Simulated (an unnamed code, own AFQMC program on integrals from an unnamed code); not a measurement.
# GeN+ (singlet): AFQMC on the coupled-cluster ladder, cc-pVTZ

How near does AFQMC come to the top of the ladder for GeN+ (singlet)?

Program: unnamed code, Gaussian basis, and an in-house AFQMC program on its integrals; all values are calculated. Level of theory: cc-pVTZ, frozen cores. These are calculated values, not measurements.

To be run: CCSD(T) on RHF; PBE (unrestricted); CCSDT(Q) on RHF; r2SCAN (unrestricted); PBE0 (unrestricted); B3LYP (unrestricted); wB97M-V (unrestricted); B2PLYP (unrestricted); Phaseless AFQMC, CISD trial on RHF; UHF; CCSD(T) on UHF; CCSDT(Q) on UHF; Phaseless AFQMC, CISD trial on UHF.

1 further run of the same task is left out (it didn't finish).

**1. What is computed**

The geometry is a PBE0/def2-TZVP stationary point (not a proven minimum) of the parent state, kept for this charge and spin. No spin-orbit coupling is included. The filled d shell of Ge may be among the frozen orbitals whatever the setting's name suggests; the logs give the count.

2 atoms, charge 1, spin multiplicity 1.

Atoms are counted from 1 here; the program's logs count them from 0.

Bond lengths: Ge1–N2 1.739 Å.

**2. CCSD(T) on RHF**

Input file in.yaml:

```yaml
crystal:
  periodic: [false, false, false]
  atoms:
    - {symbol: Ge, position_ang: [0.000000, 0.000000, 0.000000]}
    - {symbol: N, position_ang: [0.000000, 0.000000, 1.738805]}
basis:
  gaussian: {orbitals: cc-pVTZ}
total_charge: 1
magnetization: {spin_polarized: false}
correlation: {method: ccsd_t, electrons: outside_noble_gas, hamiltonian_folder: ham}
```

On the command line:

```console
$ dft run in.yaml --threads 1 --pin off --events-out ev --progress --plain --max-ram 16896MiB --backend cuda --devices 0, --max-vram 18GiB
```

The log of the run, shortened:

```text
Functional definition: HF
  name "HF"
  cite "Fock, Z. Phys. 61, 126 (1930) doi:10.1007/BF01340294"
  parent pbe
[...]
470 factors; integrals over basis functions are off by at most 1.3e-3 eV
[...]
mean field -57943.96565662 eV, -2129.4014620502 hartree, gradient 2.2e-6 eV, S^2 0.000000; 10 other end points of the search recorded, 0 dependent functions left out; unrestricted orbitals would lower it
[...]
determinant -57943.96565662 eV, -2129.4014620502 hartree, with singles and doubles -57950.56794449 eV, -2129.6440916542 hartree
determinant -57942.54573019 eV, -2129.3492807163 hartree, with singles and doubles -57950.55301614 eV, -2129.6435430473 hartree
determinant -57943.96565662 eV, -2129.4014620502 hartree, with singles and doubles -57950.48193518 eV, -2129.6409308704 hartree
determinant -57942.54573019 eV, -2129.3492807163 hartree, with singles and doubles -57950.49961103 eV, -2129.6415804459 hartree
[...]
unrestricted determinant -57945.71329047 eV, -2129.4656864096 hartree, S^2 1.0101
15 core orbitals not correlated: weight in the atoms' cores, before any rotation towards them, 0.998 or more for the frozen orbitals, at most 0.002 for the correlated occupied ones
reference -57942.54573019 eV, -2129.3492807163 hartree; 4, 4 occupied and 54, 54 virtual orbitals, 470 factors
second order -7.00445149 eV of doubles, -0.00000000 eV of singles
cycle   1  -7.95387683 eV  change    4.0e-6 eV  update   3.4e-6
perturbative correction -0.71031952 eV, -0.0261037607 hartree
Total energy: -57951.20992654 eV, -2129.6676840593 hartree
```

It took 10 s on 1 × NVIDIA H100 80GB HBM3 with 1 thread of AMD EPYC 7R13 (Zen 3), shared host; peak host memory 1.6 GiB.

From the report: correlation -8.6642 eV; T1 0.091; largest double amplitude 0.15.

This run also writes the integrals to the folder ham.

**3. PBE (unrestricted)**

Input file in.yaml:

```yaml
crystal:
  periodic: [false, false, false]
  atoms:
    - {symbol: Ge, position_ang: [0.000000, 0.000000, 0.000000]}
    - {symbol: N, position_ang: [0.000000, 0.000000, 1.738805]}
basis:
  gaussian: {orbitals: cc-pVTZ}
total_charge: 1
magnetization: {spin_polarized: true, initial_magnetization: 0}
hamiltonian: {xc: {name: PBE}}
output: {orbitals: {seedname: orbitals}}
```

On the command line:

```console
$ dft run in.yaml --threads 1 --pin off --events-out ev --progress --plain --max-ram 5632MiB --backend cpu
```

The log of the run, shortened:

```text
Functional definition: PBE
  name "PBE"
  cite "Perdew, Burke & Ernzerhof, Phys. Rev. Lett. 77, 3865 (1996) doi:10.1103/PhysRevLett.77.3865"
  parent pbe
[...]
532 factors; their error is unknown
[...]
mean field -57986.20493933 eV, -2130.9537270590 hartree, gradient 7.4e-6 eV, S^2 1.007524; 17 other end points of the search recorded, 0 dependent functions left out
reference -57986.20496768 eV, -2130.9537281009 hartree; 19, 19 occupied and 54, 54 virtual orbitals, 532 factors
Total energy: -57986.20496768 eV, -2130.9537281009 hartree
```

It took 12 s on 1 thread of AMD EPYC 7R13 (Zen 3), shared host; peak memory 1.6 GiB.

From the report: ⟨S²⟩ of the determinant 1.008 (pure singlet: 0.00). The determinant is far from a pure spin state, so its energy mixes those of several spin states (harmless only where they are near-degenerate, as at dissociation).

**4. CCSDT(Q) on RHF**

Input file in.yaml:

```yaml
crystal:
  periodic: [false, false, false]
  atoms:
    - {symbol: Ge, position_ang: [0.000000, 0.000000, 0.000000]}
    - {symbol: N, position_ang: [0.000000, 0.000000, 1.738805]}
basis:
  gaussian: {orbitals: cc-pVTZ}
total_charge: 1
magnetization: {spin_polarized: false}
correlation: {method: ccsdt_q, electrons: outside_noble_gas}
```

On the command line:

```console
$ dft run in.yaml --threads 1 --pin off --events-out ev --progress --plain --max-ram 16896MiB --backend cuda --devices 0, --max-vram 18GiB
```

The log of the run, shortened:

```text
Functional definition: HF
  name "HF"
  cite "Fock, Z. Phys. 61, 126 (1930) doi:10.1007/BF01340294"
  parent pbe
[...]
822 factors; integrals over basis functions are off by at most 1.6e-7 eV
[...]
mean field -57943.96573632 eV, -2129.4014649791 hartree, gradient 1.3e-6 eV, S^2 0.000000; 10 other end points of the search recorded, 0 dependent functions left out; unrestricted orbitals would lower it
determinant -57943.96573632 eV, -2129.4014649791 hartree, with singles and doubles -57950.56804630 eV, -2129.6440953956 hartree
determinant -57942.54579983 eV, -2129.3492832755 hartree, with singles and doubles -57950.55311090 eV, -2129.6435465299 hartree
determinant -57943.96573632 eV, -2129.4014649791 hartree, with singles and doubles -57950.48202317 eV, -2129.6409341040 hartree
determinant -57942.54579983 eV, -2129.3492832755 hartree, with singles and doubles -57950.49968969 eV, -2129.6415833366 hartree
[...]
unrestricted determinant -57945.71337227 eV, -2129.4656894156 hartree, S^2 1.0101
15 core orbitals not correlated: weight in the atoms' cores, before any rotation towards them, 0.998 or more for the frozen orbitals, at most 0.002 for the correlated occupied ones
reference -57942.54579983 eV, -2129.3492832755 hartree; 4, 4 occupied and 54, 54 virtual orbitals, 822 factors
second order -7.00447606 eV of doubles, -0.00000000 eV of singles
cycle   1  -6.93557551 eV  change    6.9e-2 eV  update   2.0e-1
[...]
cycle  25  -8.65616190 eV  change    3.0e-7 eV  update   1.3e-7
perturbative correction -0.16642658 eV, -0.0061160639 hartree
Total energy: -57951.36838831 eV, -2129.6735074219 hartree
```

It took 16 s on 1 × NVIDIA H100 80GB HBM3 with 1 thread of AMD EPYC 7R13 (Zen 3), shared host; peak host memory 1.6 GiB.

From the report: correlation -8.8226 eV; T1 0.094; largest double amplitude 0.24.

**5. r2SCAN (unrestricted)**

Changes to in.yaml since step 4:

```diff
@@ -8,3 +8,3 @@
 total_charge: 1
-magnetization: {spin_polarized: false}
-correlation: {method: ccsdt_q, electrons: outside_noble_gas}
+magnetization: {spin_polarized: true, initial_magnetization: 0}
+hamiltonian: {xc: {name: r2SCAN}}
```

On the command line:

```console
$ dft run in.yaml --threads 1 --pin off --events-out ev --progress --plain --max-ram 5632MiB --backend cpu
```

The log of the run, shortened:

```text
Functional definition: r2SCAN
  name "r2SCAN"
  cite "Furness, Kaplan, Ning, Perdew & Sun, J. Phys. Chem. Lett. 11, 8208 (2020) doi:10.1021/acs.jpclett.0c02405"
  cite "Furness, Kaplan, Ning, Perdew & Sun, J. Phys. Chem. Lett. 11, 9248 (2020) doi:10.1021/acs.jpclett.0c03077"
  parent r2scan
[...]
532 factors; their error is unknown
[...]
mean field -57995.22036592 eV, -2131.2850378752 hartree, gradient 5.4e-7 eV, S^2 1.015714; 15 other end points of the search recorded, 0 dependent functions left out
reference -57995.22037670 eV, -2131.2850382715 hartree; 19, 19 occupied and 54, 54 virtual orbitals, 532 factors
Total energy: -57995.22037670 eV, -2131.2850382715 hartree
```

Run time: 35 s. Hardware: 1 thread of AMD EPYC 7R13 (Zen 3), shared host; peak memory 1.6 GiB.

From the report: ⟨S²⟩ of the determinant 1.016 (pure singlet: 0.00). The determinant is far from a pure spin state, so its energy mixes those of several spin states (harmless only where they are near-degenerate, as at dissociation).

**6. PBE0 (unrestricted)**

Changes to in.yaml since step 5:

```diff
@@ -9,2 +9,3 @@
 magnetization: {spin_polarized: true, initial_magnetization: 0}
-hamiltonian: {xc: {name: r2SCAN}}
+hamiltonian: {xc: {name: PBE0}}
+output: {orbitals: {seedname: orbitals}}
```

Same command.

The log of the run, shortened:

```text
Functional definition: PBE0
  name "PBE0"
  cite "Adamo & Barone, J. Chem. Phys. 110, 6158 (1999) doi:10.1063/1.478522"
  cite "Perdew, Burke & Ernzerhof, Phys. Rev. Lett. 77, 3865 (1996) doi:10.1103/PhysRevLett.77.3865"
  parent pbe
[...]
592 factors; their error is unknown
[...]
mean field -57987.39293415 eV, -2130.9973850635 hartree, gradient 8.2e-6 eV, S^2 1.016518; 12 other end points of the search recorded, 0 dependent functions left out
reference -57987.39295498 eV, -2130.9973858289 hartree; 19, 19 occupied and 54, 54 virtual orbitals, 592 factors
Total energy: -57987.39295498 eV, -2130.9973858289 hartree
```

Run time: 22 s. Hardware: 1 thread of AMD EPYC 7R13 (Zen 3), shared host; peak memory 1.6 GiB.

From the report: ⟨S²⟩ of the determinant 1.017 (pure singlet: 0.00). The determinant is far from a pure spin state, so its energy mixes those of several spin states (harmless only where they are near-degenerate, as at dissociation).

**7. B3LYP (unrestricted)**

Changes to in.yaml since step 6:

```diff
@@ -9,3 +9,2 @@
 magnetization: {spin_polarized: true, initial_magnetization: 0}
-hamiltonian: {xc: {name: PBE0}}
-output: {orbitals: {seedname: orbitals}}
+hamiltonian: {xc: {name: B3LYP}}
```

Same command.

The log of the run, shortened:

```text
Functional definition: B3LYP
  name "B3LYP"
  cite "Stephens, Devlin, Chabalowski & Frisch, J. Phys. Chem. 98, 11623 (1994) doi:10.1021/j100096a001"
  cite "Becke, Phys. Rev. A 38, 3098 (1988) doi:10.1103/PhysRevA.38.3098"
  cite "Lee, Yang & Parr, Phys. Rev. B 37, 785 (1988) doi:10.1103/PhysRevB.37.785"
  cite "Vosko, Wilk & Nusair, Can. J. Phys. 58, 1200 (1980) doi:10.1139/p80-159"
[...]
589 factors; their error is unknown
[...]
mean field -57997.60902745 eV, -2131.3728195673 hartree, gradient 8.9e-6 eV, S^2 1.010736; 16 other end points of the search recorded, 0 dependent functions left out
reference -57997.60919442 eV, -2131.3728257036 hartree; 19, 19 occupied and 54, 54 virtual orbitals, 589 factors
Total energy: -57997.60919442 eV, -2131.3728257036 hartree
```

It took 24 s on 1 thread of AMD EPYC 7R13 (Zen 3), shared host; peak memory 1.6 GiB.

From the report: ⟨S²⟩ of the determinant 1.011 (pure singlet: 0.00). The determinant is far from a pure spin state, so its energy mixes those of several spin states (harmless only where they are near-degenerate, as at dissociation).

**8. wB97M-V (unrestricted)**

Changes to in.yaml since step 7:

```diff
@@ -9,2 +9,3 @@
 magnetization: {spin_polarized: true, initial_magnetization: 0}
-hamiltonian: {xc: {name: B3LYP}}
+hamiltonian: {xc: {name: wB97M-V}}
+output: {orbitals: {seedname: orbitals}}
```

Launched as before.

The log of the run, shortened:

```text
Functional definition: wB97M-V
  name "wB97M-V"
  cite "Mardirossian & Head-Gordon, J. Chem. Phys. 144, 214110 (2016) doi:10.1063/1.4952647"
  cite "Becke, J. Chem. Phys. 107, 8554 (1997) doi:10.1063/1.475007"
  cite "Vydrov & Van Voorhis, J. Chem. Phys. 133, 244103 (2010) doi:10.1063/1.3521275"
  # Of w^i u^j: cxij and so on, Table III.
[...]
  gx(w, u) = 1 - cx + cx01*u + cx10*w
  gss(w, u) = css00 + css04*u^4 + css10*w + css20*w^2 + css43*w^4*u^3
  gos(w, u) = cos00 + cos10*w + (cos20 + cos21*u)*w^2 + (cos60 + cos61*u)*w^6
[...]
      + integral(e_c_pw_mod_opposite_spin*gos(b97_w_opposite, b97_u_opposite)) + vv10(b, c)
582 factors; their error is unknown
98 factors; integrals over basis functions are off by at most 1.2e-4 eV
[...]
mean field -57992.79777524 eV, -2131.1960093098 hartree, gradient 2.8e-6 eV, S^2 1.005092; 9 other end points of the search recorded, 0 dependent functions left out
reference -57992.79780672 eV, -2131.1960104668 hartree; 19, 19 occupied and 54, 54 virtual orbitals, 582 factors
Total energy: -57992.79780672 eV, -2131.1960104668 hartree
```

Run time: 78 s. Hardware: 1 thread of AMD EPYC 7R13 (Zen 3), shared host; peak memory 1.6 GiB.

From the report: ⟨S²⟩ of the determinant 1.005 (pure singlet: 0.00). The determinant is far from a pure spin state, so its energy mixes those of several spin states (harmless only where they are near-degenerate, as at dissociation).

**9. B2PLYP (unrestricted)**

Changes to in.yaml since step 8:

```diff
@@ -9,3 +9,3 @@
 magnetization: {spin_polarized: true, initial_magnetization: 0}
-hamiltonian: {xc: {name: wB97M-V}}
-output: {orbitals: {seedname: orbitals}}
+hamiltonian: {xc: {name: B2PLYP}}
+correlation: {electrons: outside_noble_gas}
```

Launched as before.

The log of the run, shortened:

```text
Functional definition: B2PLYP
  name "B2PLYP"
  cite "Grimme, J. Chem. Phys. 124, 034108 (2006) doi:10.1063/1.2148954"
  cite "Becke, Phys. Rev. A 38, 3098 (1988) doi:10.1103/PhysRevA.38.3098"
  cite "Lee, Yang & Parr, Phys. Rev. B 37, 785 (1988) doi:10.1103/PhysRevB.37.785"
[...]
470 factors; integrals over basis functions are off by at most 1.3e-3 eV
[...]
mean field -57982.37092027 eV, -2130.8128294574 hartree, gradient 2.2e-6 eV, S^2 1.005406; 8 other end points of the search recorded, 0 dependent functions left out
15 core orbitals not correlated: weight in the atoms' cores, before any rotation towards them, 0.994 or more for the frozen orbitals, at most 0.005 for the correlated occupied ones
reference -57982.37102192 eV, -2130.8128331931 hartree; 4, 4 occupied and 54, 54 virtual orbitals, 470 factors
second order -6.20907688 eV of doubles, -0.00000000 eV of singles
Total energy: -57984.04747268 eV, -2130.8744416221 hartree
```

It took 12 s on 1 thread of AMD EPYC 7R13 (Zen 3), shared host; peak memory 1.6 GiB.

From the report: ⟨S²⟩ of the determinant 1.005 (pure singlet: 0.00). The determinant is far from a pure spin state, so its energy mixes those of several spin states (harmless only where they are near-degenerate, as at dissociation).

**10. Phaseless AFQMC, CISD trial on RHF**

It reads the integrals that the CCSD(T) run on this determinant wrote.

On the command line:

```console
$ afqmc ham --method phaseless --trial cisd --walkers 4000 --populations 20 --least-time 60 --time-step 0.005 --steps-per-block 50 --equilibration-blocks 28 --max-blocks 4000 --target-error 0.00017 --factor-cut 1e-05 --seed 6232 --release-times 0.24,0.5,1,1.5 --release-step 0.02 --release-every 3 --taylor-order 6
```

The log of the run:

```text
orbitals 58  electrons 4 4  factors 414 of 470
reference energy -2129.34928072 Eh
CCSD correlation -0.29229964 Eh in 15 cycles, weight of the determinant in the CISD state 0.7069
energy of the start -2129.641564 Eh
 block  time / (1/Eh)  mean weight  energy / Eh
     1     0.250  0.9997  -2129.640201
     2     0.500  0.9996  -2129.643905
     3     0.750  0.9998  -2129.647206
     4     1.000  0.9998  -2129.651541
     5     1.250  0.9997  -2129.653331
     6     1.500  1.0002  -2129.655371
     7     1.750  1.0001  -2129.657864
     8     2.000  0.9998  -2129.660503
     9     2.250  1.0000  -2129.660309
    10     2.500  0.9998  -2129.660253
    15     3.750  1.0001  -2129.662575
    22     5.500  0.9998  -2129.662563
    29     7.250  1.0002  -2129.661385
    36     9.000  0.9999  -2129.664479
    43    10.750  1.0001  -2129.662796
    50    12.500  0.9997  -2129.663445
    57    14.250  1.0004  -2129.664376
    64    16.000  1.0001  -2129.663798
    71    17.750  0.9998  -2129.662244
    78    19.500  0.9998  -2129.663161
    85    21.250  1.0001  -2129.665505
    92    23.000  0.9996  -2129.662466
    99    24.750  0.9998  -2129.664559
   106    26.500  0.9999  -2129.666589
   113    28.250  1.0005  -2129.662670
   120    30.000  1.0006  -2129.663407
   127    31.750  0.9997  -2129.669266
   134    33.500  0.9998  -2129.661710
   141    35.250  1.0005  -2129.666345
   148    37.000  0.9997  -2129.663180
   155    38.750  1.0003  -2129.662809
   162    40.500  0.9994  -2129.662174
   169    42.250  1.0002  -2129.665277
   176    44.000  0.9999  -2129.662680
   183    45.750  1.0001  -2129.666287
   190    47.500  1.0000  -2129.665947
   197    49.250  1.0002  -2129.664826
   204    51.000  0.9997  -2129.665054
   211    52.750  1.0002  -2129.664794
   218    54.500  0.9998  -2129.665744
   225    56.250  1.0007  -2129.667878
   232    58.000  1.0000  -2129.663583
   239    59.750  0.9994  -2129.662746
   246    61.500  1.0001  -2129.663633
   253    63.250  1.0000  -2129.663547
   260    65.000  0.9998  -2129.667916
   267    66.750  0.9997  -2129.667204
   274    68.500  0.9999  -2129.662107
   281    70.250  1.0001  -2129.665003
   288    72.000  1.0002  -2129.663788
   295    73.750  0.9998  -2129.666116
   302    75.500  1.0003  -2129.665691
   309    77.250  1.0000  -2129.667434
error from the spread of 20 populations
released: time / (1/Eh)  energy / Eh  error  mean overlap
  0.24  -2129.666210  0.000193  1.0000
  0.50  -2129.667518  0.000184  1.0001
  1.00  -2129.668844  0.000175  0.9976
  1.50  -2129.669537  0.000267  0.9975
energy -2129.665001 +/- 0.000250 Eh
```

Energy -57951.1369 ± 0.0068 eV. Caveats: constraint bias not in the error.

**11. UHF**

Changes to in.yaml since step 9:

```diff
@@ -9,3 +9,3 @@
 magnetization: {spin_polarized: true, initial_magnetization: 0}
-hamiltonian: {xc: {name: B2PLYP}}
-correlation: {electrons: outside_noble_gas}
+hamiltonian: {xc: hf}
+output: {orbitals: {seedname: orbitals}}
```

On the command line:

```console
$ dft run in.yaml --threads 1 --pin off --events-out ev --progress --plain --max-ram 16896MiB --backend cuda --devices 0, --max-vram 18GiB
```

The log of the run, shortened:

```text
Functional definition: HF
  name "HF"
  cite "Fock, Z. Phys. 61, 126 (1930) doi:10.1007/BF01340294"
  parent pbe
[...]
470 factors; integrals over basis functions are off by at most 1.3e-3 eV
[...]
mean field -57945.71329047 eV, -2129.4656864098 hartree, gradient 2.3e-6 eV, S^2 1.010057; 9 other end points of the search recorded, 0 dependent functions left out
reference -57945.71329047 eV, -2129.4656864098 hartree; 19, 19 occupied and 54, 54 virtual orbitals, 470 factors
Total energy: -57945.71329047 eV, -2129.4656864098 hartree
```

It took 12 s on 1 × NVIDIA H100 80GB HBM3 with 1 thread of AMD EPYC 7R13 (Zen 3), shared host; peak host memory 1.6 GiB.

From the report: ⟨S²⟩ of the determinant 1.010 (pure singlet: 0.00). The determinant is far from a pure spin state, so its energy mixes those of several spin states (harmless only where they are near-degenerate, as at dissociation).

**12. CCSD(T) on UHF**

Changes to in.yaml since step 11:

```diff
@@ -9,3 +9,2 @@
 magnetization: {spin_polarized: true, initial_magnetization: 0}
-hamiltonian: {xc: hf}
-output: {orbitals: {seedname: orbitals}}
+correlation: {method: ccsd_t, electrons: outside_noble_gas, hamiltonian_folder: ham}
```

The command is unchanged.

The log of the run, shortened:

```text
Functional definition: HF
  name "HF"
  cite "Fock, Z. Phys. 61, 126 (1930) doi:10.1007/BF01340294"
  parent pbe
[...]
470 factors; integrals over basis functions are off by at most 1.3e-3 eV
[...]
mean field -57945.71329047 eV, -2129.4656864098 hartree, gradient 1.2e-6 eV, S^2 1.010057; 24 other end points of the search recorded, 0 dependent functions left out
determinant -57945.71329047 eV, -2129.4656864098 hartree, with singles and doubles -57951.60334732 eV, -2129.6821420064 hartree
determinant -57945.20079153 eV, -2129.4468524211 hartree, with singles and doubles -57951.55364628 eV, -2129.6803155267 hartree
determinant -57943.66674104 eV, -2129.3904771054 hartree, with singles and doubles -57949.75056215 eV, -2129.6140534071 hartree
determinant -57942.54573019 eV, -2129.3492807163 hartree, with singles and doubles -57950.58177009 eV, -2129.6445997355 hartree
determinant -57942.46117354 eV, -2129.3461733168 hartree, with singles and doubles -57947.77463768 eV, -2129.5414395225 hartree
determinant -57945.71329047 eV, -2129.4656864098 hartree, with singles and doubles -57951.56414796 eV, -2129.6807014565 hartree
determinant -57945.20079153 eV, -2129.4468524211 hartree, with singles and doubles -57951.51869757 eV, -2129.6790311856 hartree
15 core orbitals not correlated: weight in the atoms' cores, before any rotation towards them, 0.997 or more for the frozen orbitals, at most 0.003 for the correlated occupied ones
reference -57945.20079153 eV, -2129.4468524211 hartree; 4, 4 occupied and 54, 54 virtual orbitals, 470 factors
second order -5.38535755 eV of doubles, -0.00000000 eV of singles
cycle   1  -6.31790668 eV  change   -6.4e-7 eV  update   2.5e-6
perturbative correction -0.41150545 eV, -0.0151225462 hartree
WARN: the results are in doubt because among natural orbitals full CI differs from the method by +0.970 eV
Total energy: -57951.93020366 eV, -2129.6941537554 hartree
In doubt: among natural orbitals full CI differs from the method by +0.970 eV
```

Run time: 26 s. Hardware: 1 × NVIDIA H100 80GB HBM3 with 1 thread of AMD EPYC 7R13 (Zen 3), shared host; peak host memory 1.6 GiB.

From the report: ⟨S²⟩ of the determinant 1.042 (pure singlet: 0.00); correlation -6.7294 eV; T1 0.050; largest double amplitude 0.09. The determinant is far from a pure spin state, so its energy mixes those of several spin states (harmless only where they are near-degenerate, as at dissociation). Mind the lines of doubt at the end of the log.

This run also writes the integrals to the folder ham.

(Part 1 of 2 ends here.)
